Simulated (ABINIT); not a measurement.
Write an ASE script for ABINIT 10.8.3 (patched build) that does the following.

| Quantity | Value |
| --- | --- |
| Task | relaxation of cell and atoms |
| Functional | PBE |
| Dispersion | D3(BJ) |
| Potentials or basis | JTH PAW PBE v2.0 |
| Cutoff | 517 eV |
| k mesh | 6 × 6 × 5 |
| Occupations | fermi-dirac, width 0.05 eV |
| Spin | no spin polarisation |
| Cutoff smearing ecutsm (Ha) | 0.5 |
| Optimiser | BFGS |
| Force threshold (eV/Å) | 0.02 |
| Dispersion computed by | simple-dftd3 1.7.0 |
| Fine-grid cutoff | 1034.03 eV |

Crystal: TaRu.

```xyz
2
Lattice="1.6541 -2.3416 0.0000 1.6541 2.3416 0.0000 0.0000 0.0000 4.1624" Properties=species:S:1:pos:R:3 pbc="T T T"
Ta    1.6541    0.0000    2.0812
Ru    0.0000    0.0000    0.0000
```

The cell comes from a database or a generator and needn't be the stable form of this composition.

The input as run:

run.py

```python
import json, os
import numpy as np
from ase.constraints import FixSymmetry
from ase.optimize import BFGS
from ase.filters import FrechetCellFilter
from ase.units import GPa
from ase.calculators.mixing import SumCalculator
from dftd3.ase import DFTD3
from ase.calculators.abinit import Abinit, AbinitProfile
from ase import Atoms

atoms = Atoms(['Ta', 'Ru'],
              cell=[[1.654122, -2.341613, 0.0], [1.654122, 2.341613, 0.0], [0.0, 0.0, 4.162423]],
              scaled_positions=[[0.5, 0.5, 0.5], [0.0, 0.0, 0.0]],
              pbc=True)

profile = AbinitProfile(command='abinit', pp_paths=[os.path.abspath('pseudos')])
params = dict(
    pps='pawxml', xc='PBE',
    chksymtnons=0,
    tolsym=1e-05,
    ecut=517.0163,
    pawecutdg=1034.0327,
    pawxcdev=0,
    kptopt=1,
    ngkpt=[6, 6, 5],
    nshiftk=1,
    shiftk=[0.0, 0.0, 0.0],
    ixc=11,
    nband=19,
    occopt=3,
    tsmear=0.05,
    nstep=100,
    tolvrs=1e-09,
    prtwf=0,
    prtden=0,
    ecutsm=0.5,
)

atoms.calc = SumCalculator([Abinit(profile=profile, directory='run', **params), DFTD3(method='pbe', damping='d3bj')])
atoms.set_constraint(FixSymmetry(atoms, symprec=1e-4))
opt = BFGS(FrechetCellFilter(atoms), trajectory='opt.traj')
converged = opt.run(fmax=0.02, steps=30)
print('converged', converged)
print('cell (A)', np.round(atoms.cell[:], 5).tolist())
energy = atoms.get_potential_energy()
forces = atoms.get_forces()
stress = atoms.get_stress()
print(f'energy {energy:.6f} eV')
print('forces (eV/A)')
print(np.round(forces, 5))
print('stress (GPa, Voigt, tension positive)', np.round(stress / GPa, 4))
json.dump(dict(energy=energy, forces=forces.tolist(), stress=stress.tolist(), cell=atoms.cell.tolist(), frac=atoms.get_scaled_positions(wrap=False).tolist()), open('results.json', 'w'))
```

Potentials or basis: JTH PAW PBE v2.0.

Launch:

```bash
$ python run.py
```

It gave:

```json
{"Relaxed volume": "15.61 Å³/atom", "Relaxed cell": "a = 2.984 Å, b = 2.984 Å, c = 3.507 Å, α = 90.00°, β = 90.00°, γ = 90.01°", "Space group after relaxing (to 0.05 Å)": "P4/mmm (No. 123)", "Energy gained by relaxing": "161.3 meV/atom", "Ionic steps": "17", "Pressure after relaxing": "0.0 GPa", "Band gap on the k mesh": "none (metal or under the smearing width)", "Valence electrons inside the program's atomic spheres": "Ta 10.59; Ru 13.79", "Dispersion energy per atom": "-0.646 eV"}
```

Caveat: the k mesh is coarse (spacing up to 0.39 Å⁻¹), so the values aren't converged; the log and the count of SCF iterations are those of the last ABINIT call alone; pairwise dispersion overbinds metals, which lowers pressure and volume.

Run time: 6.4 min on 1 thread of Arm Neoverse V2, with other jobs on the host, peak memory 0.11 GiB.
